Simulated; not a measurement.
# Th3Sb4: field gradients as cell or settings change

More tests of how the quadrupolar parameters of Th3Sb4 respond to changes of cell, atoms or settings. The cell is an entry of the Crystallography Open Database (COD). Its positions were relaxed in an earlier run. Planned: a check of algorithm; a check of grid with ecutwfc with width with method; a check of xc_grid; x and y stretched by +4 %.

The COD entry's cell or inner coordinates are ideal or old and differ from later refinements, so a difference from it is no clean test against experiment.

Method: DFT, r2SCAN, plane-wave PAW, default files, scalar-relativistic, as far as a step names no other.

## Step 1: The system as given

It takes space group I-43d (No. 220, cubic). Conventional cell: a = 9.372 Å, b = 9.372 Å, c = 9.372 Å, α = 90.00°, β = 90.00°, γ = 90.00°. Th (site symmetry -4) is surrounded by 8 Sb at 3.20 to 3.29 Å. Sb (site symmetry 3) is surrounded by 6 Th at 3.20 to 3.29 Å and 3 Sb at 3.53 Å.

Structure file:

```
Th Sb
1.0
    -4.68600    4.68600    4.68600
     4.68600   -4.68600    4.68600
     4.68600    4.68600   -4.68600
Th Sb
6 8
Direct
  0.25000 0.62500 0.37500
  0.37500 0.25000 0.62500
  0.75000 0.87500 0.12500
  0.12500 0.75000 0.87500
  0.62500 0.37500 0.25000
  0.87500 0.12500 0.75000
  0.15862 0.15862 0.15862
  0.84138 0.50000 0.00000
  0.50000 0.00000 0.34138
  0.00000 0.84138 0.50000
  0.34138 0.50000 0.00000
  0.65862 0.65862 0.65862
  0.00000 0.34138 0.50000
  0.50000 0.00000 0.84138
```

The earlier run gave: gap on the mesh 0.26 eV, largest force 0.009 eV/Å, pressure 2.5 GPa.

The printed gradients, by site:

```tsv
site	atoms	first shell	V_zz (10²¹ V/m²)	η	C_Q (MHz)
Th	1, 2, 3, 4, …	8 Sb at 3.20–3.29 Å	1.92	0.00	–
Sb	7, 8, 9, 10, …	6 Th at 3.20–3.29 Å, 3 Sb at 3.53 Å	-3.14	0.00	41.2 (¹²¹Sb)
```

V_zz is the principal component of the electric field gradient with the largest magnitude, η = (V_xx − V_yy)/V_zz and C_Q = eQV_zz/h. Quadrupole moments are those of Pyykkö's year-2017 table. A dash under C_Q marks elements without a common quadrupolar isotope.

## Step 2: Trying other settings (scf.algorithm = density_mixing)

The input, input.yaml:

```yaml
crystal:
  lattice:
    - [-4.686, 4.686, 4.686]
    - [4.686, -4.686, 4.686]
    - [4.686, 4.686, -4.686]
  atoms:
    - { symbol: Th, position: [0.25, 0.625, 0.375] }
    - { symbol: Th, position: [0.375, 0.25, 0.625] }
    - { symbol: Th, position: [0.75, 0.875, 0.125] }
    - { symbol: Th, position: [0.125, 0.75, 0.875] }
    - { symbol: Th, position: [0.625, 0.375, 0.25] }
    - { symbol: Th, position: [0.875, 0.125, 0.75] }
    - { symbol: Sb, position: [0.1586152158, 0.1586152158, 0.1586152158] }
    - { symbol: Sb, position: [0.8413847842, 0.5, 0.0] }
    - { symbol: Sb, position: [0.5, 0.0, 0.3413847842] }
    - { symbol: Sb, position: [0.0, 0.8413847842, 0.5] }
    - { symbol: Sb, position: [0.3413847842, 0.5, 0.0] }
    - { symbol: Sb, position: [0.6586152158, 0.6586152158, 0.6586152158] }
    - { symbol: Sb, position: [0.0, 0.3413847842, 0.5] }
    - { symbol: Sb, position: [0.5, 0.0, 0.8413847842] }
kpoints:
  mp_grid: { grid: [3, 3, 3] }
scf:
  occupations: { method: fermi_dirac, width: 0.02 }
  algorithm: density_mixing
hamiltonian:
  xc: r2scan
  pseudopotentials: { kind: paw }
output:
  forces: true
  stress: true
  populations: true
  efg: { quadrupole_moments_barn: { Sb: -0.543 }, contact_densities: true }
```

Launch:

```console
dft run input.yaml --threads 1 --pin off --max-ram 3072MiB --backend cpu --events-out ev --progress --plain --runs-dir out
```

Standard output:

```text
Warning: RAYON_NUM_THREADS=1 ignored (pool sized by the plan → 1); use --threads N
Th: projections on atomic orbitals take those of the free atom [Xe 4f14 5d10] 5f0 6s2 6p6 6d2 7s2, of charge +0.00 (hamiltonian.pseudopotentials.projection_atoms); the dataset's partial waves leave at most 9.8e-5 of an orbital's norm unspanned inside its sphere
Sb, Th: output.efg is read without spin–orbit coupling, which moves field gradients at and beside such atoms by some per cent and up to a factor of two; PAW files take it under magnetization.noncollinear and magnetization.spin_orbit
Engine: dft, aarch64-unknown-linux-gnu
Pseudopotentials: kind: paw
Pseudopotential: Th, paw, valence charge 12, recommended cutoff 500 eV (meta_gga), Th.paw
Pseudopotential: Sb, paw, valence charge 15, recommended cutoff 500 eV (meta_gga), Sb.paw
Functional definition: r2SCAN
  parameter k0 = 0.174
  parameter k1 = 0.065
  parameter a1 = 4.9479
  exchange = r2scan_x(k0 = k0, k1 = k1, a1 = a1)
  correlation = r2scan_c
Crystal: 14 atoms, lattice volume = 411.592 Å³
Basis set: ecut = 500 eV, 10425 PW (Γ), exchange–correlation on 240×240×240 points (64 copies of the dense FFT grid, shifted against one another)
Bands: 116, of which v1, the nominal top of the filled ones, is band 96 counted from 1 (95 counted from 0)
Symmetry: 24 space group operations
Space group: I-43d (ITA 220), of the structure as read, at distance tolerance 7.4e-5 Å
k-points: 4 of 27 (time reversal used)
Non-local potential: Th, projectors of the file, l = 0: 3, l = 1: 2, l = 2: 2, l = 3: 3
Non-local potential: Sb, projectors of the file, l = 0: 2, l = 1: 2, l = 2: 2, l = 3: 2
PAW form: soft (Blöchl's): semilocal exchange-correlation on the pseudo side does not see the compensation charge
PAW frozen core: Th, regenerated for the run's functional (the file was generated under x = pbe(κ = 0.804, μ = 0.2195149727645171), c = pbe(β = 0.06672455060314922))
PAW frozen core: Sb, regenerated for the run's functional (the file was generated under x = pbe(κ = 0.804, μ = 0.2195149727645171), c = pbe(β = 0.06672455060314922))
PAW one-centre angular grid: Th, 974 points (default); XC on 160 Gauss nodes
PAW one-centre angular grid: Sb, 590 points (default); XC on 160 Gauss nodes
Initial density: superposition of atomic densities (neutral atoms: chi_scale 0, normalization atom), corrected by the library's trained network
Initial wavefunctions: pseudopotential atomic-orbital guess
Functional: x = r2scan, c = r2scan; τ floored in thin density (d = 2e-4 eV/Å³)
SCF iter   1: F=—  HF=-131475.411308 eV  |F-HF|=—  |Δ(HF+E_count)|=         —  Δρ=1.09e-2  dr2=8.63e-1  dr2_τ=5.88e-2  ethr=1.77e-3  ⟨swp⟩=7.5  Hψ=1914  notcnv=0  defer=12
preconditioner: auto → Resta (q_TF=auto, 2.403 Å⁻¹)  ε∞=7.0  [insulator: Δε(μ)=0.196 eV  Ē_g=5.956 eV  σ=0.020 eV  W_gap=0.98  n_scr=86 (ndim 8)  ℏωp=14.6 eV  f_vac=0.000  D(μ)=0.33/eV (n_scr^D=0)  ε∞_Penn≈7.0]
SCF iter   2: F=—  HF=-131475.768907 eV  |F-HF|=—  |Δ(HF+E_count)|=   3.58e-1  Δρ=5.83e-3  dr2=1.88e-1  dr2_τ=9.22e-3  ethr=4.50e-4  ⟨swp⟩=4.0  Hψ=798  notcnv=0  defer=58
SCF iter   3: F=—  HF=-131475.785269 eV  |F-HF|=—  |Δ(HF+E_count)|=   1.64e-2  Δρ=1.68e-3  dr2=7.55e-3  dr2_τ=4.79e-4  ethr=9.77e-5  ⟨swp⟩=4.2  Hψ=649  notcnv=0  defer=58
SCF iter   4: F=—  HF=-131475.791761 eV  |F-HF|=—  |Δ(HF+E_count)|=   6.49e-3  Δρ=5.06e-4  dr2=9.13e-4  dr2_τ=3.47e-5  ethr=3.93e-6  ⟨swp⟩=2.0  Hψ=812  notcnv=0  defer=58
SCF iter   5: F=—  HF=-131475.792551 eV  |F-HF|=—  |Δ(HF+E_count)|=   7.90e-4  Δρ=1.40e-4  dr2=1.10e-4  dr2_τ=1.90e-6  ethr=4.75e-7  ⟨swp⟩=2.0  Hψ=606  notcnv=0  defer=58
SCF iter   6: F=—  HF=-131475.792636 eV  |F-HF|=—  |Δ(HF+E_count)|=   8.47e-5  Δρ=3.68e-5  dr2=3.20e-6  dr2_τ=6.70e-8  ethr=5.71e-8  ⟨swp⟩=2.0  Hψ=606  notcnv=0  defer=58
SCF iter   7: F=—  HF=-131475.792188 eV  |F-HF|=—  |Δ(HF+E_count)|=   4.47e-4  Δρ=8.20e-6  dr2=3.52e-7  dr2_τ=5.90e-9  ethr=1.67e-9  ⟨swp⟩=2.0  Hψ=666  notcnv=0  defer=58
SCF iter   8: F=-131475.792189 eV  HF=-131475.792189 eV  |F-HF|=1.04e-8  |Δ(HF+E_count)|=   3.44e-7  Δρ=1.62e-6  dr2=1.03e-8  dr2_τ=3.91e-10  ethr=5.21e-11  ⟨swp⟩=22.0  Hψ=2896  notcnv=0
SCF 1 converged in 8 iterations: F = -131475.792189 eV  dr2 = 1.03e-8
SCF converged after 8 iterations
Free energy (F): -131475.792189 eV
Harris-Foulkes:  -131475.792189 eV  (|F-HF|=1.04e-8)
Internal energy: -131475.791997 eV  (E = F + TS)
E sigma→0 (E₀):  -131475.792093 eV
Entropy (-TS):   -0.000192 eV (-0.014 meV/atom)
Fermi energy:    13.288473 eV
--- Per-component energies (eV) ---
  E_band       = -1184.805183
  E_kinetic    = 3015.372470
  E_local      = -14381.227757  (includes V_loc(G=0)·N_el)
  E_nonlocal   = 3855.015203
  E_hartree    = 6275.097085
  E_xc         = -3261.777183
  E_vxc        = -2000.081479  (∫ρ·V_xc dr)
  E_paw        = -109281.205842  (= ΣΔE_a)
  E_vpaw       = -4336.802031  (= ΣTr[D̂ρ^β])
  E_aug_tail   = -0.000006  (compensation charges beyond the density's cutoff)
  E_vtau       = 112.722741  (kinetic-family band-sum trace: ∫τ·v_τ [+ j·A + Jᵃ·Aᵃ] dr)
  E_ewald      = -17702.001058
  E_core_change = 4.935091  (= ΣΔE_core)
  E_smearing   = -0.000192  (= −TS)
  E_closure    = 0.000000  (closes the sum)
  Σ components = -131475.792189   (vs F -131475.792189, Δ=0.00e0)
--- Forces (eV/Å), atoms counted from 1 ---
  atom   1  Th     0.00000000     0.00000000    -0.00000000
  atom   2  Th     0.00000000     0.00000000     0.00000000
  atom   3  Th     0.00000000     0.00000000    -0.00000000
  atom   4  Th    -0.00000000     0.00000000     0.00000000
  atom   5  Th     0.00000000     0.00000000    -0.00000000
  atom   6  Th    -0.00000000     0.00000000     0.00000000
  atom   7  Sb     0.00489899     0.00489899     0.00489899
  atom   8  Sb     0.00489899    -0.00489899    -0.00489899
  atom   9  Sb    -0.00489899    -0.00489899     0.00489899
  atom  10  Sb    -0.00489899     0.00489899    -0.00489899
  atom  11  Sb     0.00489899    -0.00489899    -0.00489899
  atom  12  Sb     0.00489899     0.00489899     0.00489899
  atom  13  Sb    -0.00489899     0.00489899    -0.00489899
  atom  14  Sb    -0.00489899    -0.00489899     0.00489899
  max |Σ_I F_I| component: 6.51e-17 eV/Å
--- Stress (GPa, compression-positive) ---
        2.546447      -0.000000       0.000000
       -0.000000       2.546447       0.000000
        0.000000       0.000000       2.546447
  P = ⅓ Tr σ = 2.5464 GPa (25.464 kbar)
--- PAW observables at the nuclei: V_zz in 10²¹ V/m², potentials from the cell's mean, atoms counted from 1 ---
  atom   1  Th V_zz =    +1.922790   η = 0.0000   by run symmetry: allowed
            electrostatic potential = -20417.471045 V   contact ρ = 31061837.261836 e/Å³
  atom   2  Th V_zz =    +1.922790   η = 0.0000   by run symmetry: allowed
            electrostatic potential = -20417.471045 V   contact ρ = 31061837.261836 e/Å³
  atom   3  Th V_zz =    +1.922790   η = 0.0000   by run symmetry: allowed
            electrostatic potential = -20417.471045 V   contact ρ = 31061837.261836 e/Å³
  atom   4  Th V_zz =    +1.922790   η = 0.0000   by run symmetry: allowed
            electrostatic potential = -20417.471045 V   contact ρ = 31061837.261836 e/Å³
  atom   5  Th V_zz =    +1.922790   η = 0.0000   by run symmetry: allowed
            electrostatic potential = -20417.471045 V   contact ρ = 31061837.261836 e/Å³
  atom   6  Th V_zz =    +1.922790   η = 0.0000   by run symmetry: allowed
            electrostatic potential = -20417.471045 V   contact ρ = 31061837.261836 e/Å³
  atom   7  Sb V_zz =    -3.138116   η = 0.0000   by run symmetry: allowed   C_q = +41.2025 MHz
            electrostatic potential = -8415.968882 V   contact ρ = 1349212.075384 e/Å³
  atom   8  Sb V_zz =    -3.138116   η = 0.0000   by run symmetry: allowed   C_q = +41.2025 MHz
            electrostatic potential = -8415.968882 V   contact ρ = 1349212.075384 e/Å³
  atom   9  Sb V_zz =    -3.138116   η = 0.0000   by run symmetry: allowed   C_q = +41.2025 MHz
            electrostatic potential = -8415.968882 V   contact ρ = 1349212.075384 e/Å³
  atom  10  Sb V_zz =    -3.138116   η = 0.0000   by run symmetry: allowed   C_q = +41.2025 MHz
            electrostatic potential = -8415.968882 V   contact ρ = 1349212.075384 e/Å³
  atom  11  Sb V_zz =    -3.138116   η = 0.0000   by run symmetry: allowed   C_q = +41.2025 MHz
            electrostatic potential = -8415.968882 V   contact ρ = 1349212.075384 e/Å³
  atom  12  Sb V_zz =    -3.138116   η = 0.0000   by run symmetry: allowed   C_q = +41.2025 MHz
            electrostatic potential = -8415.968882 V   contact ρ = 1349212.075384 e/Å³
  atom  13  Sb V_zz =    -3.138116   η = 0.0000   by run symmetry: allowed   C_q = +41.2025 MHz
            electrostatic potential = -8415.968882 V   contact ρ = 1349212.075384 e/Å³
  atom  14  Sb V_zz =    -3.138116   η = 0.0000   by run symmetry: allowed   C_q = +41.2025 MHz
            electrostatic potential = -8415.968882 V   contact ρ = 1349212.075384 e/Å³
--- Band table (eV) ---
  k-point 0: bands = ["-27.6975", "-27.6836", "-27.6836", "-27.6836", "-27.6781", "-27.6781", "-15.6844", "-15.6844", "-15.6844", "-15.6823", "-15.6823", "-15.6823", "-15.6734", "-15.6734", "-15.6721", "-15.6721", "-15.6697", "-15.6697", "-15.6697", "-15.6665", "-15.6665", "-15.6665", "-15.6606", "-15.6606", "-15.6576", "-15.6576", "-15.6498", "-15.6498", "-15.6498", "-15.6457", "-15.6457", "-15.6457", "-15.6422", "-15.6337", "-15.6337", "-15.6337", "-15.6311", "-15.6287", "-15.6287", "-15.6287", "-15.6244", "-15.6244", "-15.6244", "-15.6205", "-15.6205", "-15.6205", "-5.5292", "-5.5292", "-5.5292", "-5.4687", "-5.4687", "-5.4687", "-5.4617", "-5.2597", "-5.2597", "-5.2597", "-5.2103", "-5.2103", "-5.1510", "-5.1510", "-5.1510", "-5.1203", "-5.1203", "-5.1203", "2.1654", "3.4055", "4.5084", "4.5084", "4.5084", "4.5254", "4.5254", "4.5254", "8.7752", "8.7752", "8.7752", "8.8969", "8.8969", "9.4303", "9.4303", "10.1673", "10.8127", "10.8127", "10.8127", "11.2353", "11.6638", "11.6638", "11.6638", "12.1622", "12.1622", "12.1622", "12.5005", "12.5005", "12.5005", "12.9355", "12.9355", "12.9355", "13.3977", "13.3977", "14.0198", "14.0198", "14.0198", "14.7163", "14.7537", "14.7537", "14.7537", "15.1850", "15.1850", "15.1850", "15.2428", "15.2428", "15.2428", "15.2930", "15.2930", "15.3817", "15.3817", "15.4375"]
  k-point 1: bands = ["-27.6934", "-27.6861", "-27.6838", "-27.6837", "-27.6790", "-27.6786", "-15.6832", "-15.6830", "-15.6826", "-15.6815", "-15.6815", "-15.6801", "-15.6763", "-15.6755", "-15.6731", "-15.6730", "-15.6708", "-15.6693", "-15.6693", "-15.6683", "-15.6667", "-15.6657", "-15.6587", "-15.6586", "-15.6577", "-15.6567", "-15.6530", "-15.6526", "-15.6506", "-15.6489", "-15.6452", "-15.6440", "-15.6410", "-15.6357", "-15.6327", "-15.6322", "-15.6304", "-15.6274", "-15.6269", "-15.6258", "-15.6255", "-15.6251", "-15.6239", "-15.6229", "-15.6216", "-15.6212", "-5.5518", "-5.5493", "-5.4857", "-5.4847", "-5.4240", "-5.3825", "-5.3389", "-5.3364", "-5.2860", "-5.2820", "-5.2572", "-5.1903", "-5.1873", "-5.1770", "-5.1630", "-5.1352", "-5.1296", "-5.1278", "2.6895", "3.5092", "3.9394", "4.1370", "4.4087", "4.4114", "4.4798", "4.5204", "8.6064", "8.8148", "9.3781", "9.5280", "9.6131", "9.9113", "10.0607", "10.2643", "10.4638", "10.5208", "10.6069", "11.1664", "11.2542", "11.4872", "11.5173", "11.6340", "11.8555", "11.9596", "12.0493", "12.1788", "12.3631", "12.4207", "12.6706", "13.1369", "13.8741", "14.0739", "14.1576", "14.2709", "14.3226", "14.6516", "14.6868", "14.8563", "14.8834", "14.9277", "15.0524", "15.2239", "15.2513", "15.2781", "15.2958", "15.3863", "15.3917", "15.4057", "15.4493", "15.4557"]
  k-point 2: bands = ["-27.6879", "-27.6879", "-27.6872", "-27.6838", "-27.6789", "-27.6789", "-15.6833", "-15.6833", "-15.6796", "-15.6796", "-15.6790", "-15.6787", "-15.6773", "-15.6773", "-15.6753", "-15.6753", "-15.6721", "-15.6708", "-15.6681", "-15.6681", "-15.6661", "-15.6661", "-15.6572", "-15.6572", "-15.6563", "-15.6554", "-15.6550", "-15.6550", "-15.6514", "-15.6514", "-15.6443", "-15.6418", "-15.6399", "-15.6399", "-15.6315", "-15.6297", "-15.6291", "-15.6291", "-15.6260", "-15.6260", "-15.6246", "-15.6246", "-15.6241", "-15.6233", "-15.6233", "-15.6217", "-5.5618", "-5.4869", "-5.4549", "-5.4549", "-5.4324", "-5.4324", "-5.3361", "-5.3228", "-5.3144", "-5.3144", "-5.2175", "-5.2175", "-5.1782", "-5.1782", "-5.1749", "-5.1736", "-5.1235", "-5.1235", "3.4324", "3.4324", "3.5154", "3.9460", "4.1833", "4.1833", "4.5199", "4.5793", "9.0789", "9.3121", "9.3121", "9.7640", "9.7640", "9.8487", "10.1866", "10.1866", "10.2588", "10.6927", "10.7882", "10.7882", "11.1837", "11.1837", "11.3172", "11.5313", "11.8436", "11.8436", "12.1062", "12.1920", "12.1920", "12.2689", "12.6588", "12.6588", "14.1379", "14.2461", "14.3750", "14.3750", "14.7229", "14.7229", "14.8711", "14.8711", "14.8868", "14.9039", "15.0097", "15.0097", "15.2652", "15.2652", "15.3142", "15.3407", "15.3407", "15.3590", "15.4591", "15.4591"]
  k-point 3: bands = ["-27.6900", "-27.6849", "-27.6840", "-27.6840", "-27.6818", "-27.6800", "-15.6818", "-15.6818", "-15.6816", "-15.6804", "-15.6796", "-15.6796", "-15.6792", "-15.6777", "-15.6750", "-15.6750", "-15.6700", "-15.6687", "-15.6675", "-15.6675", "-15.6673", "-15.6661", "-15.6583", "-15.6576", "-15.6574", "-15.6555", "-15.6552", "-15.6552", "-15.6491", "-15.6461", "-15.6449", "-15.6449", "-15.6425", "-15.6391", "-15.6307", "-15.6307", "-15.6300", "-15.6273", "-15.6256", "-15.6256", "-15.6253", "-15.6242", "-15.6241", "-15.6241", "-15.6229", "-15.6229", "-5.5160", "-5.5095", "-5.5095", "-5.4585", "-5.4116", "-5.3517", "-5.3382", "-5.3382", "-5.2623", "-5.2623", "-5.2594", "-5.2540", "-5.2078", "-5.2078", "-5.1697", "-5.1601", "-5.1601", "-5.1285", "3.0879", "3.6172", "3.8698", "3.8698", "3.8950", "4.1115", "4.8353", "4.8353", "8.6404", "9.1355", "9.4647", "9.5887", "9.5887", "9.9022", "9.9490", "10.0553", "10.0553", "10.3173", "10.3350", "10.6097", "11.1892", "11.6577", "11.6577", "11.7662", "11.7961", "11.8839", "11.8839", "11.9450", "12.7358", "12.7358", "13.1175", "13.1175", "14.2415", "14.3910", "14.4201", "14.4201", "14.6254", "14.7988", "14.8842", "15.0180", "15.0353", "15.0353", "15.1694", "15.1918", "15.1918", "15.2615", "15.2615", "15.2749", "15.3200", "15.4204", "15.4204", "15.4489"]
--- Löwdin populations: 14 sites ---
  site symbol       q [e]
     0     Th     11.8085
     1     Th     11.8085
     2     Th     11.8085
     3     Th     11.8085
     4     Th     11.8085
     5     Th     11.8085
     6     Sb     15.0979
     7     Sb     15.0979
     8     Sb     15.0979
     9     Sb     15.0979
    10     Sb     15.0979
    11     Sb     15.0979
    12     Sb     15.0979
    13     Sb     15.0979
  spilling = 0.001902 (of n_electrons = 192.000000)
```

Run time: 87 s. Hardware: 1 thread of an Arm CPU, shared host; peak memory 1.5 GiB.

State: gap on the mesh 0.26 eV, largest force 0.008 eV/Å, pressure 2.5 GPa.

Beside the values of step 1 (V_zz in 10²¹ V/m²):

| site | atoms | V_zz, r2SCAN relaxed | V_zz, algorithm density_mixing | η, r2SCAN relaxed | η, algorithm density_mixing |
| --- | --- | --- | --- | --- | --- |
| Th | 1, 2, 3, … | 1.92 | 1.92 | 0.00 | 0.00 |
| Sb | 7, 8, 9, … | -3.14 | -3.14 | 0.00 | 0.00 |

The sizes of the gradients above 0.15 moved by less than 0.1 % at any site. The free energy stayed within 0.1 meV/atom.

(Continued in part 2 of 4.)
